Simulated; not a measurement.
# LiTi2O4 (Fd-3m): which magnetic order lies lowest

Which of a few magnetic orders of LiTi2O4 (Fd-3m) is lowest at one geometry?

Program: an electronic-structure code. Level of theory: DFT r²SCAN, scalar-relativistic, plane waves, PAW. These are calculated values, not measurements.

**1. The structure to begin with**

Symmetry: Fd-3m, No. 227, cubic system. Conventional cell: a = 8.386 Å, b = 8.386 Å, c = 8.386 Å, α = 90.00°, β = 90.00°, γ = 90.00°. Around Li (site symmetry -43m) lie 4 O at 2.00 Å. Ti (site symmetry -3m) is surrounded by 6 O at 2.00 Å. O (site symmetry 3m) is surrounded by 1 Li at 2.00 Å and 3 Ti at 2.00 Å.

As a file:

```xyz
14
Lattice="0.0000 4.1930 4.1930 4.1930 0.0000 4.1930 4.1930 4.1930 0.0000" Properties=species:S:1:pos:R:3 pbc="T T T"
Li    0.0000    0.0000    0.0000
Li    2.0965    2.0965    2.0965
Ti    5.2412    5.2412    5.2412
Ti    5.2412    3.1447    3.1447
Ti    3.1447    3.1447    5.2412
Ti    3.1447    5.2412    3.1447
O     3.2489    3.2489    3.2489
O     7.2335    5.3454    5.3454
O     5.1370    5.1370    3.2489
O     5.3454    7.2335    5.3454
O     3.2489    5.1370    5.1370
O     7.2335    7.2335    7.2335
O     5.1370    3.2489    5.1370
O     5.3454    5.3454    7.2335
```

This cell comes from an earlier session at r²SCAN: 10.531 Å³/atom at -0.09 GPa, on a 8×8×8 mesh.

**2. Ferrimagnetic, in the cell as typed**

File input.yaml:

```yaml
crystal:
  lattice:
    - [0.0, 4.1929615205, 4.1929615205]
    - [4.1929615205, 0.0, 4.1929615205]
    - [4.1929615205, 4.1929615205, 0.0]
  atoms:
    - { symbol: Li, position: [0.0, 0.0, 0.0] }
    - { symbol: Li, position: [0.25, 0.25, 0.25] }
    - { symbol: Ti, position: [0.625, 0.625, 0.625], spin: 1.0 }
    - { symbol: Ti, position: [0.125, 0.625, 0.625], spin: 1.0 }
    - { symbol: Ti, position: [0.625, 0.625, 0.125], spin: 1.0 }
    - { symbol: Ti, position: [0.625, 0.125, 0.625], spin: -1.0 }
    - { symbol: O, position: [0.3874226966, 0.3874226966, 0.3874226966] }
    - { symbol: O, position: [0.4122680899, 0.8625773034, 0.8625773034] }
    - { symbol: O, position: [0.3874226966, 0.3874226966, 0.8377319101] }
    - { symbol: O, position: [0.8625773034, 0.4122680899, 0.8625773034] }
    - { symbol: O, position: [0.8377319101, 0.3874226966, 0.3874226966] }
    - { symbol: O, position: [0.8625773034, 0.8625773034, 0.8625773034] }
    - { symbol: O, position: [0.3874226966, 0.8377319101, 0.3874226966] }
    - { symbol: O, position: [0.8625773034, 0.8625773034, 0.4122680899] }
basis:
  ecutwfc: 500
  ecutrho_ratio: 4
kpoints:
  mp_grid: { grid: [8, 8, 8] }
hamiltonian:
  xc: r2scan
scf:
  occupations: { method: gaussian, width: 0.05 }
  lower_state_search: "off"
output:
  forces: true
  stress: true
  eigenvalues: true
  populations: true
magnetization:
  spin_polarized: true
```

The run is started by

```bash
> dft run input.yaml --threads 4 --pin off --max-ram 10240MiB --backend cpu --events-out ev --progress --plain --runs-dir out
```

Output, cut to the lines that bear on the results:

```text
Warning: RAYON_NUM_THREADS=4 ignored (pool sized by the plan → 4); use --threads N
[...]
Pseudopotentials: kind: paw
Pseudopotential: Li, paw, valence charge 3, recommended cutoff 500 eV (meta_gga), Li.paw
Pseudopotential: Ti, paw, valence charge 12, recommended cutoff 500 eV (meta_gga), Ti.paw
Pseudopotential: O, paw, valence charge 6, recommended cutoff 500 eV (meta_gga), O.paw
Functional definition: r2SCAN
[...]
Crystal: 14 atoms, lattice volume = 147.432 Å³
Basis set: ecut = 500 eV, 3719 PW (Γ), exchange–correlation on 180×180×180 points (64 copies of the dense FFT grid, shifted against one another)
Bands: 67, of which v1, the nominal top of the filled ones, is band 51 counted from 1 (50 counted from 0)
Symmetry: 12 space group operations
Space group: R-3m (ITA 166), of the structure as read, at distance tolerance 5.3e-5 Å
Magnetic group: BNS 166.97 (UNI 1327), of the structure as read, at distance tolerance 5.3e-5 Å
k-points: 65 of 512
[...]
Starting moments: Σ|m| = 4 μB on 4 of 14 sites
[...]
SCF iter   1: F=-14997.214853 eV  HF=-14997.848438 eV  |F-HF|=6.34e-1  |Δ(HF+E_count)|=         —  Δρ=4.32e-2 (↑3.39e-2 ↓4.32e-2)  dr2=5.29e0  dr2_τ=2.55e-1  dr2_m=1.09e0  M=1.066 μB ∫|m|=1.876 μB  β_m=0.30  ethr=3.10e-3  ⟨swp⟩=6.0  Hψ=34021  notcnv=0  defer=2
[...]
spin=Collinear: Kerker preconditioning applied to the charge; magnetization (m = ρ↑ − ρ↓) channel mixes plain (no charge-response kernel on spin).
[...]
Absolute magnetization: 0.9666 μB (∫|ρ↑−ρ↓|, with the PAW one-centre terms)
Spin contamination: 0.0022 ħ² per cell (⟨S²⟩ above its minimum at these occupations)
[...]
Free energy (F): -14999.097965 eV
[...]
E sigma→0 (E₀):  -14999.094838 eV
Entropy (-TS):   -0.006253 eV (-0.447 meV/atom)
Fermi energy:    10.473959 eV
[...]
--- Forces (eV/Å), atoms counted from 1 ---
  atom   1  Li    -0.00000132     0.00000132    -0.00000132
  atom   2  Li     0.00000132    -0.00000132     0.00000132
  atom   3  Ti     0.00000000    -0.00000000    -0.00000000
  atom   4  Ti     0.00000000    -0.00000000     0.00000000
  atom   5  Ti     0.00000000    -0.00000000     0.00000000
  atom   6  Ti     0.00000000    -0.00000000    -0.00000000
  atom   7  O      0.00728699     0.00728409     0.00728699
  atom   8  O     -0.00728699     0.00728699     0.00728409
[...]
--- Stress (GPa, compression-positive) ---
       -0.090096      -0.000005       0.000005
       -0.000005      -0.090096      -0.000005
        0.000005      -0.000005      -0.090096
  P = ⅓ Tr σ = -0.0901 GPa (-0.901 kbar)
--- Band table (eV; the first three rows and the last of 130) ---
[...]
--- Löwdin populations: 14 sites ---
  site symbol       q [e]    m [muB]
     0     Li      2.2651     0.0006
     1     Li      2.2651     0.0006
     2     Ti     10.7061     0.2317
     3     Ti     10.7061     0.2317
     4     Ti     10.7061     0.2317
     5     Ti     10.7061     0.2317
     6      O      6.7789    -0.0027
     7      O      6.7789    -0.0027
     8      O      6.7789    -0.0027
     9      O      6.7789    -0.0027
    10      O      6.7789    -0.0027
    11      O      6.7789    -0.0027
    12      O      6.7789    -0.0027
    13      O      6.7789    -0.0027
  spilling = 0.004063 (of n_electrons = 102.000000)
```

Run time: 92 s. Hardware: 4 threads of Intel Xeon 6975P-C (Granite Rapids), shared host; peak memory 1.8 GiB.

Read off: volume 10.531 Å³/atom, pressure -0.09 GPa, a metal on this mesh, moments in the atoms' spheres Ti 0.16 μB.

In this order, neighbours among magnetic atoms: 3 of 6 parallel, 6 of 12 parallel (shell by shell, nearest first).

**3. Antiferromagnetic, in the cell as typed**

input.yaml, as its differences from that of step 2:

```diff
@@ -10,3 +10,3 @@
     - { symbol: Ti, position: [0.125, 0.625, 0.625], spin: 1.0 }
-    - { symbol: Ti, position: [0.625, 0.625, 0.125], spin: 1.0 }
+    - { symbol: Ti, position: [0.625, 0.625, 0.125], spin: -1.0 }
     - { symbol: Ti, position: [0.625, 0.125, 0.625], spin: -1.0 }
```

The run is started by

```bash
> dft run input.yaml --threads 4 --pin off --max-ram 10240MiB --backend cpu --events-out ev --progress --plain --runs-dir out
```

Output, cut to the lines that bear on the results:

```text
Warning: RAYON_NUM_THREADS=4 ignored (pool sized by the plan → 4); use --threads N
[...]
[... 5 set-up lines as earlier in the session ...]
[...]
Crystal: 14 atoms, lattice volume = 147.432 Å³
Basis set: ecut = 500 eV, 3719 PW (Γ), exchange–correlation on 180×180×180 points (64 copies of the dense FFT grid, shifted against one another)
Bands: 67, of which v1, the nominal top of the filled ones, is band 51 counted from 1 (50 counted from 0)
Symmetry: 8 space group operations
Space group: Imma (ITA 74), of the structure as read, at distance tolerance 5.3e-5 Å
Magnetic group: BNS 141.555 (UNI 1215), of the structure as read, at distance tolerance 5.3e-5 Å
k-points: 95 of 512
[...]
Starting moments: Σ|m| = 4 μB on 4 of 14 sites
[...]
WARN: the starting moments were not kept: the SCF closed with an absolute magnetisation of 1.6e-4 μB, where they sum to 4 μB in size (4 sites). That is at most 0.1 of that sum. Measured as dr2_m measures the in/out step, that magnetisation stands 3.7e-9 eV from none, at or under the [...]
  atom   4  Ti     0.00000000     0.00000000     0.00000000
  atom   5  Ti     0.00000000     0.00000000    -0.00000000
  atom   6  Ti     0.00000000    -0.00000000    -0.00000000
  atom   7  O      0.01568131     0.01568028     0.01568028
  atom   8  O     -0.01568131     0.01568028     0.01568028
[...]
--- Stress (GPa, compression-positive) ---
       -0.239666      -0.000000       0.000000
        0.000000      -0.239659      -0.000000
        0.000000      -0.000000      -0.239659
  P = ⅓ Tr σ = -0.2397 GPa (-2.397 kbar)
--- Band table (eV; the first three rows and the last of 190) ---
[...]
--- Löwdin populations: 14 sites ---
  site symbol       q [e]    m [muB]
     0     Li      2.2647     0.0000
     1     Li      2.2647     0.0000
     2     Ti     10.7081    -0.0000
     3     Ti     10.7081    -0.0000
     4     Ti     10.7081     0.0000
     5     Ti     10.7081     0.0000
     6      O      6.7780    -0.0000
     7      O      6.7780    -0.0000
     8      O      6.7780     0.0000
     9      O      6.7780     0.0000
    10      O      6.7780    -0.0000
    11      O      6.7780    -0.0000
    12      O      6.7780     0.0000
    13      O      6.7780     0.0000
  spilling = 0.004057 (of n_electrons = 102.000000)
```

It took 2.3 min on 4 threads of Intel Xeon 6975P-C (Granite Rapids), shared host; peak memory 2.1 GiB.

Result: volume 10.531 Å³/atom, pressure -0.24 GPa, a metal on this mesh, no moment left.

In this order, neighbours among magnetic atoms: 2 of 6 parallel, 4 of 12 parallel (shell by shell, nearest first).

**4. No spin polarisation**

input.yaml, as its differences from that of step 3:

```diff
@@ -8,6 +8,6 @@
     - { symbol: Li, position: [0.25, 0.25, 0.25] }
-    - { symbol: Ti, position: [0.625, 0.625, 0.625], spin: 1.0 }
-    - { symbol: Ti, position: [0.125, 0.625, 0.625], spin: 1.0 }
-    - { symbol: Ti, position: [0.625, 0.625, 0.125], spin: -1.0 }
-    - { symbol: Ti, position: [0.625, 0.125, 0.625], spin: -1.0 }
+    - { symbol: Ti, position: [0.625, 0.625, 0.625] }
+    - { symbol: Ti, position: [0.125, 0.625, 0.625] }
+    - { symbol: Ti, position: [0.625, 0.625, 0.125] }
+    - { symbol: Ti, position: [0.625, 0.125, 0.625] }
     - { symbol: O, position: [0.3874226966, 0.3874226966, 0.3874226966] }
@@ -29,3 +29,2 @@
   occupations: { method: gaussian, width: 0.05 }
-  lower_state_search: "off"
 output:
@@ -34,4 +33 @@
   eigenvalues: true
-  populations: true
-magnetization:
-  spin_polarized: true
```

The run is started by

```bash
> dft run input.yaml --threads 4 --pin off --max-ram 10240MiB --backend cpu --events-out ev --progress --plain --runs-dir out
```

Output, cut to the lines that bear on the results:

```text
Warning: RAYON_NUM_THREADS=4 ignored (pool sized by the plan → 4); use --threads N
[...]
[... 5 set-up lines as earlier in the session ...]
[...]
Crystal: 14 atoms, lattice volume = 147.432 Å³
Basis set: ecut = 500 eV, 3719 PW (Γ), exchange–correlation on 180×180×180 points (64 copies of the dense FFT grid, shifted against one another)
Bands: 65, of which v1, the nominal top of the filled ones, is band 51 counted from 1 (50 counted from 0)
Symmetry: 48 space group operations
Space group: Fd-3m (ITA 227), of the structure as read, at distance tolerance 5.3e-5 Å
k-points: 29 of 512
[...]
SCF converged after 8 iterations
Free energy (F): -14999.083386 eV
[...]
E sigma→0 (E₀):  -14999.078569 eV
Entropy (-TS):   -0.009635 eV (-0.688 meV/atom)
Fermi energy:    10.476908 eV
[...]
--- Forces (eV/Å), atoms counted from 1 ---
  atom   1  Li    -0.00000000    -0.00000000     0.00000000
  atom   2  Li    -0.00000000     0.00000000    -0.00000000
  atom   3  Ti     0.00000000     0.00000000    -0.00000000
  atom   4  Ti     0.00000000    -0.00000000     0.00000000
  atom   5  Ti     0.00000000    -0.00000000     0.00000000
  atom   6  Ti     0.00000000    -0.00000000     0.00000000
  atom   7  O      0.01568210     0.01568210     0.01568210
  atom   8  O     -0.01568210     0.01568210     0.01568210
[...]
--- Stress (GPa, compression-positive) ---
       -0.239584       0.000000      -0.000000
        0.000000      -0.239584      -0.000000
        0.000000      -0.000000      -0.239584
  P = ⅓ Tr σ = -0.2396 GPa (-2.396 kbar)
--- Band table (eV; the first three rows and the last of 29) ---
[...]
```

Run time: 8.6 s. Hardware: 4 threads of Intel Xeon 6975P-C (Granite Rapids), shared host; peak memory 1.2 GiB.

Result: volume 10.531 Å³/atom, pressure -0.24 GPa, metallic.

**5. The orders side by side**

| order | above the lowest (meV/atom) | largest moment (μB) | pressure (GPa) | gap on the mesh (eV) | order kept |
| --- | --- | --- | --- | --- | --- |
| ferromagnetic | 0.0 | 0.16 | -0.1 | 0.00 | yes |
| ferrimagnetic, in the cell as typed | 0.0 | 0.16 | -0.1 | 0.00 | no |
| antiferromagnetic, in the cell as typed | 1.2 | 0.00 | -0.2 | 0.00 | no |
| no spin polarisation | 1.2 | 0.00 | -0.2 | 0.00 | yes |

The first row is the run of the earlier session that started with parallel moments (-1071.3639 eV/atom).

**6. What came out**

| quantity | value |
| --- | --- |
| orders tried | 4 |
| lowest | ferromagnetic |
| largest moment there | 0.16 μB |
| next above it | no spin polarisation, 1.2 meV/atom |

Of the orders that kept their pattern, the lowest is: ferromagnetic. The next lies 1.2 meV/atom higher, too close to settle here. Where the order wasn't kept, moments died or turned during the run, so that row belongs to another state than the one started. Only these orders were tried, at zero temperature; the one found in experiment may not be among them.
